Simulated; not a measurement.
# C5H14InN: one molecule under many settings, part 2 of 2

Gaussian basis; the settings change from run to run.

**6. RPA/def2-TZVP**

Set apart from the defaults: multiplicity 3, atoms shaken by 0.15 Å, density fitting with def2-universal-jkfit, high accuracy.

in.yaml

```yaml
crystal:
  periodic: [false, false, false]
  atoms:
    - {symbol: C, position_ang: [2.780618, -1.161578, 0.116780]}
    - {symbol: C, position_ang: [1.872476, -1.875235, -0.262149]}
    - {symbol: In, position_ang: [-0.056701, -0.597768, -0.727744]}
    - {symbol: N, position_ang: [-1.423129, -1.305681, -1.454464]}
    - {symbol: C, position_ang: [-0.976248, 1.240030, 0.938812]}
    - {symbol: C, position_ang: [-1.982392, 1.329096, 0.054552]}
    - {symbol: C, position_ang: [0.399274, 2.070542, 0.397637]}
    - {symbol: H, position_ang: [3.085905, -0.155819, -0.123326]}
    - {symbol: H, position_ang: [2.483878, -0.861459, 1.596029]}
    - {symbol: H, position_ang: [3.395456, -1.943255, 0.614170]}
    - {symbol: H, position_ang: [1.475805, -2.815234, 0.013203]}
    - {symbol: H, position_ang: [1.965961, -1.854956, -1.558901]}
    - {symbol: H, position_ang: [-2.509184, -1.160312, -1.520724]}
    - {symbol: H, position_ang: [-1.363174, -2.432281, -2.351047]}
    - {symbol: H, position_ang: [-1.085922, 0.747033, 1.587418]}
    - {symbol: H, position_ang: [-2.356349, 1.827155, -0.962137]}
    - {symbol: H, position_ang: [-2.601732, 2.141162, 0.644180]}
    - {symbol: H, position_ang: [-2.993483, 0.492074, 0.359882]}
    - {symbol: H, position_ang: [1.266073, 1.641162, 0.855258]}
    - {symbol: H, position_ang: [-0.146152, 3.174829, 0.870713]}
    - {symbol: H, position_ang: [0.227496, 2.242678, -0.685319]}
basis:
  gaussian: {orbitals: def2-TZVP, fitting: {mean_field: def2-universal-jkfit}}
magnetization: {spin_polarized: true, initial_magnetization: 2}
hamiltonian: {xc: {name: HF}}
correlation: {method: rpa}
accuracy: high
```

Command:

```
dft run in.yaml --threads 2 --pin off --events-out ev --progress --plain --max-ram 32768MiB --backend cuda --devices 0, --max-vram 18GiB
```

Output:

```text
Functional definition: HF
  name "HF"
  cite "Fock, Z. Phys. 61, 126 (1930) doi:10.1007/BF01340294"
  parent pbe
  exchange = exact_x
  correlation = 0
922 factors; integrals over basis functions are off by at most 7.8e-1 eV
mean field evaluation 1: about -11976.6760 eV, gradient 4.3e1 eV
mean field evaluation 2: about -11982.9345 eV, gradient 2.9e1 eV
mean field evaluation 4: about -11987.1176 eV, gradient 3.0e0 eV
mean field evaluation 8: about -11987.3109 eV, gradient 4.0e-1 eV
mean field evaluation 16: about -11986.4921 eV, gradient 5.8e0 eV
mean field evaluation 32: about -11987.3435 eV, gradient 3.9e-1 eV
mean field -11987.34700717 eV, -440.5268771980 hartree, gradient 2.6e-8 eV, S^2 2.310147; 5 other end points of the search recorded, 0 dependent functions left out
10 core orbitals not correlated: weight in the atoms' cores, before any rotation towards them, 1.000 or more for the frozen orbitals, at most 0.000 for the correlated occupied ones
reference -11987.34700717 eV, -440.5268771980 hartree; 27, 25 occupied and 283, 285 virtual orbitals, 922 factors
Total energy: -12030.96077999 eV, -442.1296537864 hartree
```

Run time: 6 s. Hardware: 1 × H100 (card shared with other runs) with 2 threads of AMD EPYC 7R13, shared host; peak host memory 1.3 GiB.

⟨S²⟩ 2.310. The spin excess of 0.31 shows a contaminated determinant.

**7. wB97M-V/def2-SVP**

Set apart from the defaults: coordinates scaled by 1.25.

in.yaml

```yaml
crystal:
  periodic: [false, false, false]
  atoms:
    - {symbol: C, position_ang: [3.395969, -1.648540, 0.601872]}
    - {symbol: C, position_ang: [1.954117, -2.450679, -0.348250]}
    - {symbol: In, position_ang: [-0.330170, -1.001845, -0.424982]}
    - {symbol: N, position_ang: [-2.116634, -1.915244, -1.968186]}
    - {symbol: C, position_ang: [-1.076726, 1.297670, 0.828948]}
    - {symbol: C, position_ang: [-2.806678, 1.856676, 0.271011]}
    - {symbol: C, position_ang: [0.214896, 2.678581, 0.596221]}
    - {symbol: H, position_ang: [3.767897, -0.454579, 0.050467]}
    - {symbol: H, position_ang: [3.071559, -1.399499, 1.906039]}
    - {symbol: H, position_ang: [4.507352, -2.448603, 0.610993]}
    - {symbol: H, position_ang: [1.629879, -3.662794, 0.196589]}
    - {symbol: H, position_ang: [2.305165, -2.704235, -1.645248]}
    - {symbol: H, position_ang: [-3.244205, -1.384101, -2.141011]}
    - {symbol: H, position_ang: [-2.000583, -2.952367, -2.670993]}
    - {symbol: H, position_ang: [-1.128498, 0.981158, 2.161080]}
    - {symbol: H, position_ang: [-2.836882, 2.145232, -1.065993]}
    - {symbol: H, position_ang: [-3.194708, 2.994677, 0.933541]}
    - {symbol: H, position_ang: [-3.758443, 0.904180, 0.503190]}
    - {symbol: H, position_ang: [1.449567, 2.320551, 1.059774]}
    - {symbol: H, position_ang: [-0.159153, 3.817550, 1.264853]}
    - {symbol: H, position_ang: [0.356291, 3.026222, -0.719888]}
basis:
  gaussian: {orbitals: def2-SVP}
hamiltonian: {xc: {name: wB97M-V}}
```

Command:

```
dft run in.yaml --threads 2 --pin off --events-out ev --progress --plain --max-ram 32768MiB --backend cpu
```

Output:

```text
Functional definition: wB97M-V
  name "wB97M-V"
  cite "Mardirossian & Head-Gordon, J. Chem. Phys. 144, 214110 (2016) doi:10.1063/1.4952647"
  cite "Becke, J. Chem. Phys. 107, 8554 (1997) doi:10.1063/1.475007"
  cite "Vydrov & Van Voorhis, J. Chem. Phys. 133, 244103 (2010) doi:10.1063/1.3521275"
  # Of w^i u^j: cxij and so on, Table III.
  parameter omega = 0.3/bohr
  parameter cx = 0.15
  parameter cx01 = 1.007
  parameter cx10 = 0.259
  parameter css00 = 0.443
  parameter css04 = -1.437
  parameter css10 = -4.535
  parameter css20 = -3.390
  parameter css43 = 4.278
  parameter cos00 = 1.000
  parameter cos10 = 1.358
  parameter cos20 = 2.924
  parameter cos21 = -8.812
  parameter cos60 = -1.390
  parameter cos61 = 9.142
  parameter b = 6.0
  parameter c = 0.01
  gx(w, u) = 1 - cx + cx01*u + cx10*w
  gss(w, u) = css00 + css04*u^4 + css10*w + css20*w^2 + css43*w^4*u^3
  gos(w, u) = cos00 + cos10*w + (cos20 + cos21*u)*w^2 + (cos60 + cos61*u)*w^6
  exchange = spin_sum(e_x_unif_sr(omega)*gx(b97_w, b97_u_x)) + cx*exact_x_sr(omega) + exact_x_lr(omega)
  correlation = spin_sum(e_c_pw_mod_same_spin*gss(b97_w, b97_u_same))
      + integral(e_c_pw_mod_opposite_spin*gos(b97_w_opposite, b97_u_opposite)) + vv10(b, c)
2103 factors; their error is unknown
545 factors; integrals over basis functions are off by at most 1.2e-5 eV
mean field evaluation 1: about -12041.0872 eV, gradient 5.2e1 eV
mean field evaluation 2: about -12020.8292 eV, gradient 9.6e1 eV
mean field evaluation 4: about -12048.3181 eV, gradient 6.3e0 eV
mean field evaluation 8: about -12048.4611 eV, gradient 3.0e-1 eV
mean field evaluation 16: about -12048.4454 eV, gradient 6.2e-3 eV
mean field -12048.44537935 eV, -442.7722009614 hartree, gradient 4.6e-5 eV, S^2 0.000000; 0 other end points of the search recorded, 0 dependent functions left out
reference -12048.44545478 eV, -442.7722037336 hartree; 36, 36 occupied and 144, 144 virtual orbitals, 2103 factors
Total energy: -12048.44545478 eV, -442.7722037336 hartree
```

Run time: 17 s. Hardware: 2 threads of AMD EPYC 7R13, shared host.

**8. RPA/ANO-RCC-VTZP**

Set apart from the defaults: multiplicity 3, restricted open-shell orbitals.

in.yaml

```yaml
crystal:
  periodic: [false, false, false]
  atoms:
    - {symbol: C, position_ang: [2.716775, -1.318832, 0.481498]}
    - {symbol: C, position_ang: [1.563293, -1.960543, -0.278600]}
    - {symbol: In, position_ang: [-0.264136, -0.801476, -0.339986]}
    - {symbol: N, position_ang: [-1.693307, -1.532195, -1.574549]}
    - {symbol: C, position_ang: [-0.861381, 1.038136, 0.663158]}
    - {symbol: C, position_ang: [-2.245342, 1.485341, 0.216808]}
    - {symbol: C, position_ang: [0.171917, 2.142865, 0.476977]}
    - {symbol: H, position_ang: [3.014318, -0.363663, 0.040373]}
    - {symbol: H, position_ang: [2.457247, -1.119599, 1.524831]}
    - {symbol: H, position_ang: [3.605881, -1.958882, 0.488794]}
    - {symbol: H, position_ang: [1.303904, -2.930235, 0.157271]}
    - {symbol: H, position_ang: [1.844132, -2.163388, -1.316198]}
    - {symbol: H, position_ang: [-2.595364, -1.107281, -1.712808]}
    - {symbol: H, position_ang: [-1.600466, -2.361894, -2.136795]}
    - {symbol: H, position_ang: [-0.902799, 0.784927, 1.728864]}
    - {symbol: H, position_ang: [-2.269506, 1.716186, -0.852795]}
    - {symbol: H, position_ang: [-2.555766, 2.395742, 0.746833]}
    - {symbol: H, position_ang: [-3.006755, 0.723344, 0.402552]}
    - {symbol: H, position_ang: [1.159653, 1.856440, 0.847819]}
    - {symbol: H, position_ang: [-0.127322, 3.054040, 1.011883]}
    - {symbol: H, position_ang: [0.285033, 2.420977, -0.575911]}
basis:
  gaussian: {orbitals: ANO-RCC-VTZP}
magnetization: {spin_polarized: false, initial_magnetization: 2}
hamiltonian: {xc: {name: HF}}
correlation: {method: rpa}
```

Command:

```
dft run in.yaml --threads 2 --pin off --events-out ev --progress --plain --max-ram 32768MiB --backend cuda --devices 0, --max-vram 18GiB
```

Output:

```text
Functional definition: HF
  name "HF"
  cite "Fock, Z. Phys. 61, 126 (1930) doi:10.1007/BF01340294"
  parent pbe
  exchange = exact_x
  correlation = 0
2680 factors; integrals over basis functions are off by at most 1.1e-3 eV
mean field evaluation 1: about -166800.9553 eV, gradient 5.6e1 eV
mean field evaluation 2: about -166801.0994 eV, gradient 5.6e1 eV
mean field evaluation 4: about -166806.4834 eV, gradient 3.3e1 eV
mean field evaluation 8: about -166809.8020 eV, gradient 1.9e0 eV
mean field evaluation 16: about -166809.8174 eV, gradient 6.5e-1 eV
mean field evaluation 32: about -166803.6147 eV, gradient 4.0e1 eV
mean field evaluation 64: about -166809.4118 eV, gradient 4.9e0 eV
mean field evaluation 96: about -166810.8611 eV, gradient 2.8e-4 eV
mean field evaluation 128: about -166810.8400 eV, gradient 8.6e-2 eV
mean field evaluation 160: about -166808.4260 eV, gradient 5.2e0 eV
mean field evaluation 192: about -166800.5309 eV, gradient 4.0e1 eV
mean field evaluation 224: about -166810.7586 eV, gradient 1.1e0 eV
mean field evaluation 256: about -166809.8185 eV, gradient 8.6e-1 eV
mean field -166810.86106360 eV, -6130.1860756248 hartree, gradient 3.1e-6 eV, S^2 2.000000; 16 other end points of the search recorded, 0 dependent functions left out
mean field evaluation 288: about -166810.0403 eV, gradient 2.5e-1 eV
mean field evaluation 320: about -166810.2390 eV, gradient 1.2e0 eV
mean field evaluation 352: about -166810.3233 eV, gradient 2.9e0 eV
mean field evaluation 384: about -166811.0361 eV, gradient 1.6e-1 eV
mean field evaluation 416: about -166809.1934 eV, gradient 6.0e0 eV
mean field evaluation 448: about -166803.6745 eV, gradient 2.2e1 eV
mean field evaluation 480: about -166810.9755 eV, gradient 3.5e-2 eV
mean field evaluation 512: about -166810.3412 eV, gradient 4.2e-1 eV
24 core orbitals not correlated: weight in the atoms' cores, before any rotation towards them, 1.000 or more for the frozen orbitals, at most 0.000 for the correlated occupied ones
reference -166810.86106360 eV, -6130.1860756248 hartree; 27, 25 occupied and 393, 395 virtual orbitals, 2680 factors
Total energy: -166861.04676189 eV, -6132.0303660197 hartree
Relativity: scalar
```

Wall time 2.3 min (1 × H100 (card shared with other runs) with 2 threads of AMD EPYC 7R13, shared host); peak host memory 3.1 GiB.

**9. All runs side by side**

| level | charge | multiplicity | geometry | functions | energy (eV) | time |
| --- | --- | --- | --- | --- | --- | --- |
| B97/def2-mTZVPP | 0 | 1 | relaxed, point charge | 225 | -12078.351 | 34 s |
| B3LYP/def2-mTZVP | -1 | 2 | relaxed | 192 | -12081.342 | 74 s |
| r2SCANh/def2-TZVP | 0 | 1 | relaxed | 320 | -12077.155 | 4.9 s |
| RPA/def2-TZVP | 1 | 2 | relaxed | 320 | -12041.320 | 8 s |
| RPA/def2-TZVP | 0 | 3 | shaken | 320 | -12030.961 | 6 s |
| wB97M-V/def2-SVP | 0 | 1 | scaled | 180 | -12048.445 | 17 s |
| RPA/ANO-RCC-VTZP | 0 | 3 | relaxed | 444 | -166861.047 | 2.3 min |

**10. Summary of results**

What follows sums up all 2 parts.

| quantity | value |
| --- | --- |
| runs | 7 |
| quickest | r2SCANh/def2-TZVP, 4.9 s |
| slowest | RPA/ANO-RCC-VTZP, 2.3 min |

The runs differ in state or geometry as well as level, so their energies can't be set against each other. Run time spans a factor of 28, from r2SCANh/def2-TZVP to RPA/ANO-RCC-VTZP. The jobs differ in tasks and options as well as level. At the PBE0-D4/def2-TZVP geometry and in the same state, runs without warnings or point charges leave forces up to 0.11 eV/Å (r2SCANh/def2-TZVP).
